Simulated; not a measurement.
# InSb: two normal modes frozen in, part 3 of 3

How does the energy of InSb (F-43m, No. 216; 2 atoms in the cell) change over two coordinates at once? A grid of runs gives the map.

DFT LDA, scalar-relativistic, plane waves, PAW. The steps go on from the part before.

**14. Point (−0.101 Å, 0.000 Å)**

Contents of input.yaml:

```yaml
crystal:
  lattice:
    - [0.0, 3.225171376, 3.225171376]
    - [3.225171376, 0.0, 3.225171376]
    - [3.225171376, 3.225171376, 0.0]
  atoms:
    - { symbol: In, position: [-0.0157045918, -0.0157045918, 0.0157045918] }
    - { symbol: Sb, position: [0.7648092134, 0.7648092134, 0.7351907866] }
basis:
  ecutwfc: 420
kpoints:
  mp_grid: { grid: [12, 12, 12] }
hamiltonian:
  xc: lda
  pseudopotentials: { kind: paw, paw: { folder: soft_1 } }
scf:
  occupations: { method: gaussian, width: 0.15 }
output:
  forces: true
  stress: true
  eigenvalues: true
```

The run is started by

```
dft run input.yaml --threads 1 --pin off --max-ram 2048MiB --backend cpu --events-out ev --progress --plain --runs-dir out
```

What it wrote, cut to the lines that bear on the results:

```text
Warning: <dir> the record states the generating functional pbe (its physics header spells it `PBE`), which answers neither for hamiltonian.xc's functional nor for the lda family's — results may be inconsistent (PPs are generated against a specific XC)
[...]
Warning: RAYON_NUM_THREADS=1 ignored (pool sized by the plan → 1); use --threads N
[...]
Pseudopotentials: kind: paw
Pseudopotential: In, paw, valence charge 13, recommended cutoff 420 eV (normal), <dir>
Pseudopotential: Sb, paw, valence charge 15, recommended cutoff 420 eV (normal), <dir>
Functional definition: SPW92
[...]
Fermi energy:    7.597289 eV
[...]
--- Forces (eV/Å), atoms counted from 1 ---
  atom   1  In    -0.00000000    -0.00000000     1.32435401
  atom   2  Sb     0.00000000     0.00000000    -1.32436567
[...]
--- Stress (GPa, compression-positive) ---
        0.929987       3.655047      -0.000000
        3.655047       0.929987       0.000000
       -0.000000       0.000000       0.077952
  P = ⅓ Tr σ = 0.6460 GPa (6.460 kbar)
--- Band table (eV; the first three rows and the last of 280) ---
  k-point 0: bands = ["-21.2008", "-21.1964", "-21.1582", "-21.1495", "-21.1401", "-7.2930", "-7.2859", "-7.2179", "-7.1650", "-7.1565", "-3.5301", "6.8905", "7.0040", "7.4274", "7.7028", "10.0485", "10.2503", "10.6916"]
[...]
```

It took 33 s on 1 thread of Arm Neoverse V1, shared host; peak memory 0.57 GiB.

On the map this point reads 0.132 eV.

**15. The run at (−0.101 Å, −0.101 Å)**

input.yaml: that of step 14 with these lines changed.

```diff
@@ -6,4 +6,4 @@
   atoms:
-    - { symbol: In, position: [-0.0157045918, -0.0157045918, 0.0157045918] }
-    - { symbol: Sb, position: [0.7648092134, 0.7648092134, 0.7351907866] }
+    - { symbol: In, position: [-0.0314091836, 0.0, 0.0] }
+    - { symbol: Sb, position: [0.7796184268, 0.75, 0.75] }
 basis:
```

The run is started by

```
dft run input.yaml --threads 1 --pin off --max-ram 2048MiB --backend cpu --events-out ev --progress --plain --runs-dir out
```

What it wrote, cut to the lines that bear on the results:

```text
[...]
SCF converged after 8 iterations
Free energy (F): -11793.001751 eV
[...]
E sigma→0 (E₀):  -11793.001286 eV
Entropy (-TS):   -0.000930 eV (-0.465 meV/atom)
Fermi energy:    7.640237 eV
[...]
--- Forces (eV/Å), atoms counted from 1 ---
  atom   1  In     0.73866315     1.41088496     1.41088496
  atom   2  Sb    -0.73866479    -1.41089788    -1.41089788
[...]
--- Stress (GPa, compression-positive) ---
        1.992709       3.875668       3.875668
        3.875669       1.015348       1.600105
        3.875669       1.600105       1.015348
  P = ⅓ Tr σ = 1.3411 GPa (13.411 kbar)
--- Band table (eV; the first three rows and the last of 476) ---
  k-point 0: bands = ["-21.2346", "-21.2080", "-21.1736", "-21.1450", "-21.1425", "-7.3991", "-7.3104", "-7.2718", "-7.2071", "-7.1981", "-3.5363", "6.7081", "7.0317", "7.4077", "7.8035", "10.0328", "10.2015", "10.8819"]
[...]
```

It took 54 s on 1 thread of Arm Neoverse V1, shared host; peak memory 0.77 GiB.

That is 0.273 eV from the zero.

**16. The same system, input altered**

input.yaml: that of step 15 with these lines changed.

```diff
@@ -17,5 +17,9 @@
   occupations: { method: gaussian, width: 0.15 }
+  max_iter: 75
 output:
   forces: true
+  eigenvalues: true
   stress: true
-  eigenvalues: true
+magnetization:
+  spin_polarized: true
+  initial_magnetization: 1
```

The run is started by

```
dft run input.yaml --threads 1 --pin off --max-ram 2048MiB --backend cpu --events-out ev --progress --plain --runs-dir out
```

What it wrote, cut to the lines that bear on the results:

```text
Warning: <dir> the record states the generating functional pbe (its physics header spells it `PBE`), which answers neither for hamiltonian.xc's functional nor for the lda family's — results may be inconsistent (PPs are generated against a specific XC)
[...]
Warning: RAYON_NUM_THREADS=1 ignored (pool sized by the plan → 1); use --threads N
[...]
[... 4 set-up lines as earlier in the session ...]
[...]
Crystal: 2 atoms, lattice volume = 67.095 Å³
Basis set: ecut = 420 eV, 1363 PW (Γ)
[...]
WARN: the starting moments were not kept: the SCF closed with an absolute magnetisation of 3.7e-6 μB, where they sum to 1 μB in size (2 sites). That is at most 0.1 of that sum. Measured as dr2_m measures the in/out step, that magnetisation stands 1.0e-12 eV from none, at or under the [...]
Free energy (F): -11793.001751 eV
[...]
E sigma→0 (E₀):  -11793.001286 eV
Entropy (-TS):   -0.000930 eV (-0.465 meV/atom)
Fermi energy:    7.640221 eV
[...]
--- Forces (eV/Å), atoms counted from 1 ---
  atom   1  In     0.73865276     1.41088780     1.41088780
  atom   2  Sb    -0.73865254    -1.41089363    -1.41089363
[...]
--- Stress (GPa, compression-positive) ---
        1.992654       3.875720       3.875720
        3.875720       1.015270       1.600138
        3.875720       1.600138       1.015270
  P = ⅓ Tr σ = 1.3411 GPa (13.411 kbar)
--- Band table (eV; the first three rows and the last of 952) ---
  k-point 0 ↑: bands = ["-21.2347", "-21.2081", "-21.1737", "-21.1452", "-21.1427", "-7.3990", "-7.3103", "-7.2717", "-7.2071", "-7.1981", "-3.5363", "6.7081", "7.0317", "7.4077", "7.8035", "10.0328", "10.2015", "10.8819", "12.8700"]
[...]
```

Wall time 2.7 min (1 thread of Arm Neoverse V1, shared host); peak memory 1.2 GiB.

**17. Can this result be trusted?**

The program finished normally, with warnings (pseudo functional mismatch, seeded moment not kept). Its log warns: «<dir> the record states the generating functional pbe (its physics header spells it `PBE`) ...»

The suspect setting: magnetization.spin_polarized is true; magnetization.initial_magnetization is 1. The risk: unrealistic starting moment. The run ends with a total moment of 0.00 μB. No harm here: the energy lies within 1 meV an atom of the sound run's.

To undo it: delete magnetization.spin_polarized and magnetization.initial_magnetization (the default then holds).

| run | ending | energy change | pressure (GPa) | gap (eV) | force (eV/Å) | cycles | time |
| --- | --- | --- | --- | --- | --- | --- | --- |
| step 15 | converged | 0 | 1.3 | 0.00 | 2.13 | 8 | 54 s |
| altered | converged | 0.0 meV/atom | 1.3 | 0.00 | 2.13 | 14 | 2.7 min |

With the changed spin polarisation the energy stays within 0.5 meV/atom: no moment survives, so both runs end on the same non-magnetic state.

**18. All points together**

10 points were computed, 39 more follow by symmetry. Energies in eV, from the relaxed high-symmetry cell:

| amplitude of mode 6 (178 cm⁻¹), largest displacement (Å) ↓, amplitude of mode 5 (178 cm⁻¹), largest displacement (Å) → | −0.152 | −0.101 | −0.051 | 0.000 | 0.051 | 0.101 | 0.152 |
| --- | --- | --- | --- | --- | --- | --- | --- |
| 0.152 | 0.629 | 0.444 | 0.331 | 0.293 | 0.331 | 0.444 | 0.629 |
| 0.101 | 0.444 | 0.273 | 0.168 | 0.132 | 0.168 | 0.273 | 0.444 |
| 0.051 | 0.331 | 0.168 | 0.067 | 0.033 | 0.067 | 0.168 | 0.331 |
| 0.000 | 0.293 | 0.132 | 0.033 | 0.000 | 0.033 | 0.132 | 0.293 |
| −0.051 | 0.331 | 0.168 | 0.067 | 0.033 | 0.067 | 0.168 | 0.331 |
| −0.101 | 0.444 | 0.273 | 0.168 | 0.132 | 0.168 | 0.273 | 0.444 |
| −0.152 | 0.629 | 0.444 | 0.331 | 0.293 | 0.331 | 0.444 | 0.629 |

The pressure (GPa) at each point:

| amplitude of mode 6 (178 cm⁻¹), largest displacement (Å) ↓, amplitude of mode 5 (178 cm⁻¹), largest displacement (Å) → | −0.152 | −0.101 | −0.051 | 0.000 | 0.051 | 0.101 | 0.152 |
| --- | --- | --- | --- | --- | --- | --- | --- |
| 0.152 | 3.11 | 2.19 | 1.64 | 1.45 | 1.64 | 2.19 | 3.11 |
| 0.101 | 2.19 | 1.34 | 0.82 | 0.65 | 0.82 | 1.34 | 2.19 |
| 0.051 | 1.64 | 0.82 | 0.32 | 0.15 | 0.32 | 0.82 | 1.64 |
| 0.000 | 1.45 | 0.65 | 0.15 | −0.01 | 0.15 | 0.65 | 1.45 |
| −0.051 | 1.64 | 0.82 | 0.32 | 0.15 | 0.32 | 0.82 | 1.64 |
| −0.101 | 2.19 | 1.34 | 0.82 | 0.65 | 0.82 | 1.34 | 2.19 |
| −0.152 | 3.11 | 2.19 | 1.64 | 1.45 | 1.64 | 2.19 | 3.11 |

**19. Summary of results**

What follows sums up all 3 parts. Changes of volume or cell count from the first structure of part 1.

```
                                                                         quantity                                                                                   value
                                                      relaxed cell (conventional)               a = 6.450 Å, b = 6.450 Å, c = 6.450 Å, α = 90.00°, β = 90.00°, γ = 90.00°
                                                             space group (0.01 Å)                                                                         F-43m (No. 216)
                                                                           volume                                                                           33.55 Å³/atom
                                                                     lowest point                                                            (0.000 Å, 0.000 Å), 0.000 eV
                                                           highest computed point                                         (−0.152 Å, −0.152 Å), 0.629 eV above the lowest
                                                                            modes                                                                    6 from 0 to 178 cm⁻¹
                                                                   pressure (GPa)  −0.01 at (0.000 Å, 0.000 Å) to 3.11 at (−0.152 Å, −0.152 Å); −0.01 at the lowest point
                                                              time for all points                                                         11 min on 1 thread, shared host
step 13, run with dispersion d4, accuracy low, ecutwfc left out (against step 12)                                 -365.1 meV/atom; the pressure goes from 0.2 to -1.8 GPa
 step 16, run with spin_polarized true, initial_magnetization 1 (against step 15)                                                                converged, 14 SCF cycles
```

**Reading.** Relaxation lowered the volume by 1.3 %. LDA usually gives cells that are too small. The cell is stable against its own zone-centre modes, which says nothing of other wave vectors. The lowest computed point is at (0.000 Å, 0.000 Å), which is the relaxed high-symmetry cell itself. The grid shows no other well, apart from its symmetry copies. The highest computed point, (−0.152 Å, −0.152 Å), lies 0.629 eV above the lowest. Round the minimum the two coordinates are nearly uncoupled. The runs treat Sb without spin-orbit coupling. InSb is measured to have a gap, so the metal found with LDA is a failure of that level.

Counted by bands, a gap of 0.08 to 0.11 eV stays open on the mesh in 3 runs that read as metallic: the smearing reaches across it.
